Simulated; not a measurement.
The system is IrRu.

```
Ir Ru
1.0
     1.34814    0.77835    4.42578
    -1.34814    0.77835    4.42578
     0.00000   -1.55670    4.42578
Ir Ru
1 1
Cartesian
  0.0000 0.0000 0.0000
  0.0000 0.0000 6.6387
```

The cell comes from a database or a generator and needn't be the stable form of this composition.

| Quantity | Value |
| --- | --- |
| Program | unnamed code |
| Task | relaxation of cell and atoms |
| Functional | HSEsol |
| Potentials or basis | built-in PAW |
| Cutoff | 420 eV (not typed: the program's choice for these potentials) |
| k mesh | 6 × 6 × 6 |
| Occupations | fermi-dirac, width 0.05 eV |
| Spin | no spin polarisation |

At the start: volume 13.93 Å³/atom.

Task: How do energy, volume and symmetry change on relaxing?

Result: It ends after 5 steps and the volume is 13.43 Å³/atom (-3.6 %); space group R-3m (No. 166, to 0.05 Å).

The path:
```tsv
step	energy change (eV)	largest force (eV/Å)	volume (Å³)
1	0.0000	0.0000	27.86
2	-0.0504	0.0000	26.97
3	-0.0514	0.0000	26.85
4	-0.0514	0.0000	26.86
5	-0.0510	0.0000	26.86
```

Final structure:
```
CELL_PARAMETERS angstrom
1.33871 0.77291 4.32648
-1.33871 0.77291 4.32648
0.00000 -1.54581 4.32648
ATOMIC_POSITIONS crystal
Ir 0.00000 0.00000 0.00000
Ru 0.50000 0.50000 0.50000
```

Caveat: the k mesh is coarse (spacing up to 0.46 Å⁻¹), so the values aren't converged, least of all with exact exchange; the plane-wave basis is chosen anew once the cell has moved, so the energies of steps on either side of that aren't comparable; the PAW data sets come from PBE, with cores solved anew for the run's functional, which leaves a small shift of forces and pressure.

Run time: the HSEsol cell relaxation behind this (2 atoms in its input) took 85 s of wall time on one NVIDIA H100 GPU, with 2 threads of AMD EPYC 7R13 (Zen 3). The host was shared with other jobs. The program was a development build.
